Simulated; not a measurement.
# C6H12O: one molecule under many settings

How do the results and run time of C6H12O respond when the settings are drawn wide?

Program: an electronic-structure code, Gaussian basis. Level of theory: the settings change from run to run. These are calculated values, not measurements.

**1. The relaxed structure**

The structure was relaxed beforehand with PBE0-D4 in a triple-zeta def2 set.

SMILES `OC1CCCCC1`, 19 atoms, charge 0, spin multiplicity 1.

Atoms are counted from 1 here; the program's logs count them from 0.

Bond lengths: O1–C2 1.420 Å, O1–H8 0.961 Å, C2–C3 1.527 Å, C2–C7 1.530 Å, C2–H9 1.100 Å, C3–C4 1.519 Å, C3–H10 1.092 Å, C3–H11 1.095 Å, C4–C5 1.534 Å, C4–H12 1.093 Å, C4–H13 1.094 Å, C5–C6 1.534 Å, C5–H14 1.094 Å, C5–H15 1.094 Å, C6–C7 1.521 Å, C6–H16 1.093 Å, C6–H17 1.096 Å, C7–H18 1.095 Å and more. Angles: C2–O1–H8 108.3°, O1–C2–C3 107.3°, O1–C2–C7 111.4°, O1–C2–H9 109.1°, C3–C2–C7 111.5°, C3–C2–H9 108.6°, C7–C2–H9 108.9°, C2–C3–C4 111.4°, C2–C3–H10 107.9°, C2–C3–H11 109.3°, C4–C3–H10 111.7°, C4–C3–H11 109.6°, H10–C3–H11 106.8°, C3–C4–C5 110.7°, C3–C4–H12 110.8°, C3–C4–H13 108.6°, C5–C4–H12 110.3°, C5–C4–H13 110.2° and more.

**2. revPBE/def2-mTZVP**

This run has a point charge of -1.00 e beside it, D3(BJ) dispersion.

Contents of in.yaml:

```yaml
crystal:
  periodic: [false, false, false]
  atoms:
    - {symbol: O, position_ang: [0.162593, -1.864599, -1.581562]}
    - {symbol: C, position_ang: [0.278878, -1.295636, -0.285369]}
    - {symbol: C, position_ang: [1.329121, -0.189717, -0.367949]}
    - {symbol: C, position_ang: [0.690880, 1.161732, -0.640798]}
    - {symbol: C, position_ang: [-0.208026, 1.582073, 0.528421]}
    - {symbol: C, position_ang: [-0.859236, 0.370850, 1.209091]}
    - {symbol: C, position_ang: [-1.064657, -0.756425, 0.208758]}
    - {symbol: H, position_ang: [-0.577562, -2.477345, -1.576150]}
    - {symbol: H, position_ang: [0.634362, -2.065228, 0.415732]}
    - {symbol: H, position_ang: [2.043794, -0.463249, -1.147444]}
    - {symbol: H, position_ang: [1.886881, -0.148357, 0.573432]}
    - {symbol: H, position_ang: [1.454482, 1.921669, -0.824189]}
    - {symbol: H, position_ang: [0.104105, 1.090702, -1.561809]}
    - {symbol: H, position_ang: [0.374435, 2.144295, 1.264423]}
    - {symbol: H, position_ang: [-0.982967, 2.263776, 0.165236]}
    - {symbol: H, position_ang: [-1.806774, 0.656895, 1.671995]}
    - {symbol: H, position_ang: [-0.222341, 0.008599, 2.023877]}
    - {symbol: H, position_ang: [-1.661809, -1.566462, 0.639489]}
    - {symbol: H, position_ang: [-1.617761, -0.378071, -0.658584]}
basis:
  gaussian: {orbitals: def2-mTZVP, point_charges: [{charge: -1.00, position_ang: [6.486, -0.016, 0.410]}]}
hamiltonian: {xc: {name: revPBE}, dispersion: d3bj}
```

Launch:

```
$ dft run in.yaml --threads 2 --pin off --events-out ev --progress --plain --max-ram 32768MiB --backend cpu
```

The program printed:

```text
Functional definition: revPBE
  name "revPBE"
  cite "Zhang & Yang, Phys. Rev. Lett. 80, 890 (1998) doi:10.1103/PhysRevLett.80.890"
  cite "Perdew, Burke & Ernzerhof, Phys. Rev. Lett. 77, 3865 (1996) doi:10.1103/PhysRevLett.77.3865"
  parameter kappa = 1.245
  parameter beta = 0.06672455060314922
  exchange = pbe_x(kappa = kappa, mu = beta*pi^2/3)
  correlation = pbe_c(beta = beta)
1784 factors; their error is unknown
mean field evaluation 1: about -8443.3202 eV, gradient 9.6e1 eV
mean field evaluation 2: about -8383.6080 eV, gradient 1.8e2 eV
mean field evaluation 4: about -8464.5843 eV, gradient 9.0e0 eV
mean field evaluation 8: about -8464.7596 eV, gradient 3.6e-1 eV
mean field evaluation 16: about -8464.6366 eV, gradient 1.2e-3 eV
mean field -8464.63657253 eV, -311.0696565038 hartree, gradient 7.7e-5 eV, S^2 0.000000; 0 other end points of the search recorded, 0 dependent functions left out
reference -8464.63663579 eV, -311.0696588284 hartree; 28, 28 occupied and 146, 146 virtual orbitals, 1784 factors
Total energy: -8465.83863243 eV, -311.1138313904 hartree
```

Run time: 3.1 s. Hardware: 2 threads of AMD EPYC 7R13, shared host; peak memory 0.28 GiB.

**3. BHLYP/cc-pVTZ**

Options: atoms shaken by 0.15 Å, D3(BJ) dispersion.

Contents of in.yaml:

```yaml
crystal:
  periodic: [false, false, false]
  atoms:
    - {symbol: O, position_ang: [0.181801, -2.098187, -1.693085]}
    - {symbol: C, position_ang: [0.100577, -1.232346, -0.428850]}
    - {symbol: C, position_ang: [1.524364, -0.053673, -0.605218]}
    - {symbol: C, position_ang: [0.402230, 1.006944, -0.451525]}
    - {symbol: C, position_ang: [-0.533191, 1.140752, 0.698358]}
    - {symbol: C, position_ang: [-0.711627, 0.438006, 1.092686]}
    - {symbol: C, position_ang: [-1.020760, -0.772251, 0.333659]}
    - {symbol: H, position_ang: [-0.257189, -2.224600, -1.823792]}
    - {symbol: H, position_ang: [0.489290, -2.030609, 0.461908]}
    - {symbol: H, position_ang: [1.766754, -0.604880, -0.961135]}
    - {symbol: H, position_ang: [1.795349, -0.280682, 0.693449]}
    - {symbol: H, position_ang: [1.639286, 1.579694, -0.788878]}
    - {symbol: H, position_ang: [0.070404, 1.020222, -1.506389]}
    - {symbol: H, position_ang: [0.328051, 2.066736, 1.225161]}
    - {symbol: H, position_ang: [-1.069316, 2.224215, 0.039098]}
    - {symbol: H, position_ang: [-1.912950, 0.671451, 1.646662]}
    - {symbol: H, position_ang: [-0.105062, 0.335499, 1.664212]}
    - {symbol: H, position_ang: [-1.501981, -1.617049, 0.759787]}
    - {symbol: H, position_ang: [-1.721189, -0.610758, -0.566092]}
basis:
  gaussian: {orbitals: cc-pVTZ}
hamiltonian: {xc: {name: BHLYP}, dispersion: d3bj}
output: {forces: true}
```

Launch:

```
$ dft run in.yaml --threads 2 --pin off --events-out ev --progress --plain --max-ram 32768MiB --backend cuda --devices 0, --max-vram 18GiB
```

The program printed, shortened:

```text
Functional definition: BHLYP
  name "BHLYP"
  cite "Becke, J. Chem. Phys. 98, 1372 (1993) doi:10.1063/1.464304"
  cite "Becke, Phys. Rev. A 38, 3098 (1988) doi:10.1103/PhysRevA.38.3098"
  cite "Lee, Yang & Parr, Phys. Rev. B 37, 785 (1988) doi:10.1103/PhysRevB.37.785"
[...]
2068 factors; their error is unknown
[...]
mean field -8388.40490937 eV, -308.2681945545 hartree, gradient 1.2e-5 eV, S^2 0.000000; 0 other end points of the search recorded, 0 dependent functions left out
[...]
reference -8388.40511003 eV, -308.2682019284 hartree; 28, 28 occupied and 350, 350 virtual orbitals, 2068 factors
Total energy: -8389.02962606 eV, -308.2911524693 hartree
Atom 0 at     0.181801    -2.098187    -1.693085 Å, force   184.601222    56.710133    58.303017 eV/Å
Atom 1 at     0.100577    -1.232346    -0.428850 Å, force     7.901900    -7.322031     2.508037 eV/Å
[...]
Atom 9 at     1.766754    -0.604880    -0.961135 Å, force    17.840798   -35.216287   -26.079258 eV/Å
Atom 10 at     1.795349    -0.280682     0.693449 Å, force     0.465085     0.926383    -4.125622 eV/Å
Atom 11 at     1.639286     1.579694    -0.788878 Å, force    -4.260807     1.779039     1.701581 eV/Å
Atom 12 at     0.070404     1.020222    -1.506389 Å, force    -0.996117     0.309279     1.141367 eV/Å
Atom 13 at     0.328051     2.066736     1.225161 Å, force    -2.246818    -1.461478    -0.035869 eV/Å
Atom 14 at    -1.069316     2.224215     0.039098 Å, force    -0.227436    -3.193467     1.664309 eV/Å
Atom 15 at    -1.912950     0.671451     1.646662 Å, force     2.500089    -1.442222     0.546106 eV/Å
Atom 16 at    -0.105062     0.335499     1.664212 Å, force    11.075105    -4.787072    12.772300 eV/Å
Atom 17 at    -1.501981    -1.617049     0.759787 Å, force    -0.085508    -0.080472     1.246461 eV/Å
Atom 18 at    -1.721189    -0.610758    -0.566092 Å, force    -0.153496     1.144661     1.773399 eV/Å
Dipole moment:    -0.364766    -0.119387     0.236527 e Å
```

Run time: 8 s. Hardware: 1 × H100 (card shared with other runs) with 2 threads of AMD EPYC 7R13, shared host; peak host memory 0.94 GiB.

Largest force 201.725 eV/Å, dipole 2.17 D.

**4. B97/STO-3G**

Options: density fitting with cc-pVTZ-jkfit.

Contents of in.yaml:

```yaml
crystal:
  periodic: [false, false, false]
  atoms:
    - {symbol: O, position_ang: [0.162593, -1.864599, -1.581562]}
    - {symbol: C, position_ang: [0.278878, -1.295636, -0.285369]}
    - {symbol: C, position_ang: [1.329121, -0.189717, -0.367949]}
    - {symbol: C, position_ang: [0.690880, 1.161732, -0.640798]}
    - {symbol: C, position_ang: [-0.208026, 1.582073, 0.528421]}
    - {symbol: C, position_ang: [-0.859236, 0.370850, 1.209091]}
    - {symbol: C, position_ang: [-1.064657, -0.756425, 0.208758]}
    - {symbol: H, position_ang: [-0.577562, -2.477345, -1.576150]}
    - {symbol: H, position_ang: [0.634362, -2.065228, 0.415732]}
    - {symbol: H, position_ang: [2.043794, -0.463249, -1.147444]}
    - {symbol: H, position_ang: [1.886881, -0.148357, 0.573432]}
    - {symbol: H, position_ang: [1.454482, 1.921669, -0.824189]}
    - {symbol: H, position_ang: [0.104105, 1.090702, -1.561809]}
    - {symbol: H, position_ang: [0.374435, 2.144295, 1.264423]}
    - {symbol: H, position_ang: [-0.982967, 2.263776, 0.165236]}
    - {symbol: H, position_ang: [-1.806774, 0.656895, 1.671995]}
    - {symbol: H, position_ang: [-0.222341, 0.008599, 2.023877]}
    - {symbol: H, position_ang: [-1.661809, -1.566462, 0.639489]}
    - {symbol: H, position_ang: [-1.617761, -0.378071, -0.658584]}
basis:
  gaussian: {orbitals: STO-3G, fitting: {mean_field: cc-pVTZ-jkfit}}
hamiltonian: {xc: {name: B97}}
output: {forces: true}
```

Launch:

```
$ dft run in.yaml --threads 2 --pin off --events-out ev --progress --plain --max-ram 32768MiB --backend cpu
```

The program printed, shortened:

```text
Functional definition: B97
  name "B97"
  cite "Becke, J. Chem. Phys. 107, 8554 (1997) doi:10.1063/1.475007"
[...]
      + integral(e_c_pw_opposite_spin*poly(b97_u_opposite, cos0, cos1, cos2))
913 factors; integrals over basis functions are off by at most 8.1e-4 eV
[...]
mean field -8358.08427697 eV, -307.1539318655 hartree, gradient 4.8e-5 eV, S^2 0.000000; 0 other end points of the search recorded, 0 dependent functions left out
[...]
reference -8358.08429512 eV, -307.1539325327 hartree; 28, 28 occupied and 19, 19 virtual orbitals, 913 factors
Total energy: -8358.08429512 eV, -307.1539325327 hartree
Atom 0 at     0.162593    -1.864599    -1.581562 Å, force     3.267425     1.855755    -2.657738 eV/Å
Atom 1 at     0.278878    -1.295636    -0.285369 Å, force    -0.245880    -1.185035     0.480741 eV/Å
[...]
Atom 9 at     2.043794    -0.463249    -1.147444 Å, force     0.303607    -0.038556    -0.417854 eV/Å
Atom 10 at     1.886881    -0.148357     0.573432 Å, force     0.188411     0.023925     0.320295 eV/Å
Atom 11 at     1.454482     1.921669    -0.824189 Å, force     0.353497     0.312249    -0.001862 eV/Å
Atom 12 at     0.104105     1.090702    -1.561809 Å, force    -0.260527    -0.031988    -0.316092 eV/Å
Atom 13 at     0.374435     2.144295     1.264423 Å, force     0.245411     0.179549     0.291358 eV/Å
Atom 14 at    -0.982967     2.263776     0.165236 Å, force    -0.301082     0.237991    -0.170834 eV/Å
Atom 15 at    -1.806774     0.656895     1.671995 Å, force    -0.440572     0.163006     0.127264 eV/Å
Atom 16 at    -0.222341     0.008599     2.023877 Å, force     0.254418    -0.117319     0.246132 eV/Å
Atom 17 at    -1.661809    -1.566462     0.639489 Å, force    -0.198022    -0.276002     0.216513 eV/Å
Atom 18 at    -1.617761    -0.378071    -0.658584 Å, force    -0.232691     0.150745    -0.255558 eV/Å
Dipole moment:    -0.175668    -0.043988     0.187552 e Å
```

It took 3.2 s on 2 threads of AMD EPYC 7R13, shared host.

Largest force 4.603 eV/Å, dipole 1.25 D.

**5. r2SCAN/def2-SVPD**

This run has rVV10 dispersion, relativity set to none.

in.yaml: that of step 4 with these lines changed.

```diff
@@ -23,4 +23,4 @@
 basis:
-  gaussian: {orbitals: STO-3G, fitting: {mean_field: cc-pVTZ-jkfit}}
-hamiltonian: {xc: {name: B97}}
+  gaussian: {orbitals: def2-SVPD}
+hamiltonian: {xc: {name: r2SCAN}, dispersion: rvv10, pseudopotentials: {relativity: none}}
 output: {forces: true}
```

Same command.

The program printed, shortened:

```text
Functional definition: r2SCAN+rVV10
  name "r2SCAN+rVV10"
  cite "Furness, Kaplan, Ning, Perdew & Sun, J. Phys. Chem. Lett. 11, 8208 (2020) doi:10.1021/acs.jpclett.0c02405"
  cite "Furness, Kaplan, Ning, Perdew & Sun, J. Phys. Chem. Lett. 11, 9248 (2020) doi:10.1021/acs.jpclett.0c03077"
  cite "Vydrov & Van Voorhis, J. Chem. Phys. 133, 244103 (2010) doi:10.1063/1.3521275"
  cite "Sabatini, Gorni & de Gironcoli, Phys. Rev. B 87, 041108(R) (2013) doi:10.1103/PhysRevB.87.041108"
  cite "Ning et al., Phys. Rev. B 106, 075422 (2022) doi:10.1103/PhysRevB.106.075422"
  parent "r2scan"
[...]
1967 factors; their error is unknown
[...]
mean field -8452.10585785 eV, -310.6091612327 hartree, gradient 7.8e-5 eV, S^2 0.000000; 0 other end points of the search recorded, 0 dependent functions left out
[...]
Atom 9 at     2.043794    -0.463249    -1.147444 Å, force     0.169134    -0.068302    -0.172741 eV/Å
Atom 10 at     1.886881    -0.148357     0.573432 Å, force     0.133974     0.008989     0.224616 eV/Å
Atom 11 at     1.454482     1.921669    -0.824189 Å, force     0.176654     0.172027    -0.058049 eV/Å
Atom 12 at     0.104105     1.090702    -1.561809 Å, force    -0.140694    -0.018469    -0.227240 eV/Å
Atom 13 at     0.374435     2.144295     1.264423 Å, force     0.139538     0.142808     0.171856 eV/Å
Atom 14 at    -0.982967     2.263776     0.165236 Å, force    -0.187524     0.168372    -0.078311 eV/Å
Atom 15 at    -1.806774     0.656895     1.671995 Å, force    -0.218939     0.054655     0.117354 eV/Å
Atom 16 at    -0.222341     0.008599     2.023877 Å, force     0.152493    -0.093347     0.198782 eV/Å
Atom 17 at    -1.661809    -1.566462     0.639489 Å, force    -0.143280    -0.185703     0.091420 eV/Å
Atom 18 at    -1.617761    -0.378071    -0.658584 Å, force    -0.123411     0.090691    -0.210820 eV/Å
Dipole moment:    -0.195535    -0.014531     0.255983 e Å
```

Wall time 12 s (2 threads of AMD EPYC 7R13, shared host); peak memory 0.44 GiB.

Largest force 0.283 eV/Å, dipole 1.55 D.

**6. RPBE/cc-pVTZ-DK**

Set apart from the defaults: the search for lower states set to light.

in.yaml: that of step 5 with these lines changed.

```diff
@@ -23,4 +23,5 @@
 basis:
-  gaussian: {orbitals: def2-SVPD}
-hamiltonian: {xc: {name: r2SCAN}, dispersion: rvv10, pseudopotentials: {relativity: none}}
+  gaussian: {orbitals: cc-pVTZ-DK}
+hamiltonian: {xc: {name: RPBE}}
+scf: {lower_state_search: light}
 output: {forces: true}
```

Launch:

```
$ dft run in.yaml --threads 2 --pin off --events-out ev --progress --plain --max-ram 32768MiB --backend cuda --devices 0, --max-vram 18GiB
```

The program printed, shortened:

```text
Functional definition: RPBE
  name "RPBE"
  cite "Hammer, Hansen & Nørskov, Phys. Rev. B 59, 7413 (1999) doi:10.1103/PhysRevB.59.7413"
  cite "Perdew, Burke & Ernzerhof, Phys. Rev. Lett. 77, 3865 (1996) doi:10.1103/PhysRevLett.77.3865"
[...]
1877 factors; their error is unknown
[...]
mean field -8471.95923405 eV, -311.3387593511 hartree, gradient 8.3e-6 eV, S^2 0.000000; 0 other end points of the search recorded, 0 dependent functions left out
[...]
reference -8471.95928565 eV, -311.3387612474 hartree; 28, 28 occupied and 350, 350 virtual orbitals, 1877 factors
Total energy: -8471.95928565 eV, -311.3387612474 hartree
Relativity: scalar
Atom 0 at     0.162593    -1.864599    -1.581562 Å, force     0.374701    -0.068947    -0.861894 eV/Å
Atom 1 at     0.278878    -1.295636    -0.285369 Å, force     0.025736    -0.146998     0.338824 eV/Å
[...]
Atom 9 at     2.043794    -0.463249    -1.147444 Å, force     0.189406    -0.056403    -0.164388 eV/Å
Atom 10 at     1.886881    -0.148357     0.573432 Å, force     0.157992    -0.004510     0.190192 eV/Å
Atom 11 at     1.454482     1.921669    -0.824189 Å, force     0.177693     0.187756    -0.060780 eV/Å
Atom 12 at     0.104105     1.090702    -1.561809 Å, force    -0.104741     0.016662    -0.216803 eV/Å
Atom 13 at     0.374435     2.144295     1.264423 Å, force     0.126942     0.152184     0.171296 eV/Å
Atom 14 at    -0.982967     2.263776     0.165236 Å, force    -0.177989     0.178105    -0.073010 eV/Å
Atom 15 at    -1.806774     0.656895     1.671995 Å, force    -0.223392     0.069395     0.131050 eV/Å
Atom 16 at    -0.222341     0.008599     2.023877 Å, force     0.112980    -0.072660     0.208065 eV/Å
Atom 17 at    -1.661809    -1.566462     0.639489 Å, force    -0.154758    -0.186709     0.091203 eV/Å
Atom 18 at    -1.617761    -0.378071    -0.658584 Å, force    -0.147925     0.052346    -0.176660 eV/Å
Dipole moment:    -0.182572    -0.040483     0.205730 e Å
```

Wall time 12 s (1 × H100 (card shared with other runs) with 2 threads of AMD EPYC 7R13, shared host); peak host memory 0.9 GiB.

Largest force 0.942 eV/Å, dipole 1.34 D.

**7. wB97/x2c-TZVPPall**

in.yaml: that of step 6 with these lines changed.

```diff
@@ -23,5 +23,4 @@
 basis:
-  gaussian: {orbitals: cc-pVTZ-DK}
-hamiltonian: {xc: {name: RPBE}}
-scf: {lower_state_search: light}
+  gaussian: {orbitals: x2c-TZVPPall}
+hamiltonian: {xc: {name: wB97}}
 output: {forces: true}
```

Same command.

The program printed, shortened:

```text
Functional definition: wB97
  name "wB97"
  cite "Chai & Head-Gordon, J. Chem. Phys. 128, 084106 (2008) doi:10.1063/1.2834918"
  cite "Becke, J. Chem. Phys. 107, 8554 (1997) doi:10.1063/1.475007"
[...]
  # The coefficients of nought are those of the uniform gas.
[...]
      + integral(e_c_pw_opposite_spin*poly(b97_u_opposite, 1, cos1, cos2, cos3, cos4))
1939 factors; their error is unknown
627 factors; integrals over basis functions are off by at most 1.7e-5 eV
[...]
mean field -8470.98784543 eV, -311.3030614779 hartree, gradient 2.9e-5 eV, S^2 0.000000; 0 other end points of the search recorded, 0 dependent functions left out
[...]
reference -8470.98783333 eV, -311.3030610330 hartree; 28, 28 occupied and 357, 357 virtual orbitals, 1939 factors
Total energy: -8470.98783333 eV, -311.3030610330 hartree
Relativity: scalar
[...]
Atom 9 at     2.043794    -0.463249    -1.147444 Å, force    -0.005144     0.002938     0.002214 eV/Å
Atom 10 at     1.886881    -0.148357     0.573432 Å, force     0.000416     0.012517     0.008049 eV/Å
Atom 11 at     1.454482     1.921669    -0.824189 Å, force    -0.003361    -0.008270     0.001953 eV/Å
Atom 12 at     0.104105     1.090702    -1.561809 Å, force    -0.004456    -0.007114    -0.007526 eV/Å
Atom 13 at     0.374435     2.144295     1.264423 Å, force     0.001434    -0.003664    -0.002896 eV/Å
Atom 14 at    -0.982967     2.263776     0.165236 Å, force     0.002249    -0.004315     0.001594 eV/Å
Atom 15 at    -1.806774     0.656895     1.671995 Å, force     0.004824    -0.005661    -0.007574 eV/Å
Atom 16 at    -0.222341     0.008599     2.023877 Å, force     0.005892    -0.003879    -0.000356 eV/Å
Atom 17 at    -1.661809    -1.566462     0.639489 Å, force     0.003909     0.003731    -0.001778 eV/Å
Atom 18 at    -1.617761    -0.378071    -0.658584 Å, force    -0.001969     0.002036    -0.000637 eV/Å
Dipole moment:    -0.199119    -0.026482     0.253164 e Å
```

Run time: 16 s. Hardware: 1 × H100 (card shared with other runs) with 2 threads of AMD EPYC 7R13, shared host; peak host memory 1 GiB.

Largest force 0.292 eV/Å, dipole 1.55 D.

**8. wPBEh/6-31G**

Set apart from the defaults: atoms shaken by 0.08 Å, a point charge of 0.50 e beside it, the search for lower states set to light.

Contents of in.yaml:

```yaml
crystal:
  periodic: [false, false, false]
  atoms:
    - {symbol: O, position_ang: [0.174669, -1.932086, -1.544356]}
    - {symbol: C, position_ang: [0.319718, -1.282114, -0.356970]}
    - {symbol: C, position_ang: [1.239258, -0.145737, -0.327702]}
    - {symbol: C, position_ang: [0.647262, 1.159704, -0.626880]}
    - {symbol: C, position_ang: [-0.082741, 1.698149, 0.627466]}
    - {symbol: C, position_ang: [-0.830146, 0.250645, 1.276099]}
    - {symbol: C, position_ang: [-1.005270, -0.820950, 0.163847]}
    - {symbol: H, position_ang: [-0.639661, -2.433252, -1.617243]}
    - {symbol: H, position_ang: [0.585031, -2.076674, 0.351439]}
    - {symbol: H, position_ang: [2.042532, -0.413457, -1.171484]}
    - {symbol: H, position_ang: [1.831004, 0.001538, 0.595858]}
    - {symbol: H, position_ang: [1.561609, 1.843592, -0.886257]}
    - {symbol: H, position_ang: [0.155239, 1.134717, -1.565672]}
    - {symbol: H, position_ang: [0.453483, 2.102059, 1.248424]}
    - {symbol: H, position_ang: [-0.956531, 2.442061, 0.014392]}
    - {symbol: H, position_ang: [-1.858835, 0.608342, 1.642126]}
    - {symbol: H, position_ang: [-0.361994, -0.064904, 2.132331]}
    - {symbol: H, position_ang: [-1.762694, -1.537387, 0.497502]}
    - {symbol: H, position_ang: [-1.607704, -0.508039, -0.623764]}
basis:
  gaussian: {orbitals: 6-31G, point_charges: [{charge: 0.50, position_ang: [6.100, 0.698, -0.435]}]}
hamiltonian: {xc: {name: wPBEh}}
scf: {lower_state_search: light}
output: {forces: true}
```

Launch:

```
$ dft run in.yaml --threads 2 --pin off --events-out ev --progress --plain --max-ram 32768MiB --backend cpu
```

The program printed, shortened:

```text
Functional definition: wPBEh
  name "wPBEh"
  cite "Heyd, Scuseria & Ernzerhof, J. Chem. Phys. 118, 8207 (2003) doi:10.1063/1.1564060"
  cite "Krukau, Vydrov, Izmaylov & Scuseria, J. Chem. Phys. 125, 224106 (2006) doi:10.1063/1.2404663"
  cite "Heyd & Scuseria, J. Chem. Phys. 120, 7274 (2004) doi:10.1063/1.1668634"
  cite "Ernzerhof & Perdew, J. Chem. Phys. 109, 3313 (1998) doi:10.1063/1.476928"
  cite "Perdew, Burke & Ernzerhof, Phys. Rev. Lett. 77, 3865 (1996) doi:10.1103/PhysRevLett.77.3865"
  parent pbe
[...]
1221 factors; integrals over basis functions are off by at most 2.3e-4 eV
148 factors; integrals over basis functions are off by at most 2.0e-7 eV
[...]
mean field -8450.02860122 eV, -310.5328234598 hartree, gradient 1.6e-5 eV, S^2 0.000000; 0 other end points of the search recorded, 0 dependent functions left out
[...]
Atom 9 at     2.042532    -0.413457    -1.171484 Å, force    -1.287085     0.539527     1.633927 eV/Å
Atom 10 at     1.831004     0.001538     0.595858 Å, force    -0.327280    -0.815384    -0.053796 eV/Å
Atom 11 at     1.561609     1.843592    -0.886257 Å, force    -1.451388    -0.624094     0.547522 eV/Å
Atom 12 at     0.155239     1.134717    -1.565672 Å, force    -1.432008     0.083106    -0.695837 eV/Å
Atom 13 at     0.453483     2.102059     1.248424 Å, force     5.940563     4.943139     7.016091 eV/Å
Atom 14 at    -0.956531     2.442061     0.014392 Å, force     2.235171    -1.850967     2.890779 eV/Å
Atom 15 at    -1.858835     0.608342     1.642126 Å, force     1.223815    -0.554460    -0.569567 eV/Å
Atom 16 at    -0.361994    -0.064904     2.132331 Å, force     1.804458    -1.056239     2.049548 eV/Å
Atom 17 at    -1.762694    -1.537387     0.497502 Å, force     0.846986    -1.161752     0.792423 eV/Å
Atom 18 at    -1.607704    -0.508039    -0.623764 Å, force    -0.708644     2.033350    -2.096623 eV/Å
Dipole moment:    -0.402157    -0.040149     0.246705 e Å
```

It took 3.2 s on 2 threads of AMD EPYC 7R13, shared host; peak memory 0.25 GiB.

Largest force 15.422 eV/Å, dipole 2.27 D.

[end of part 1 of 2]
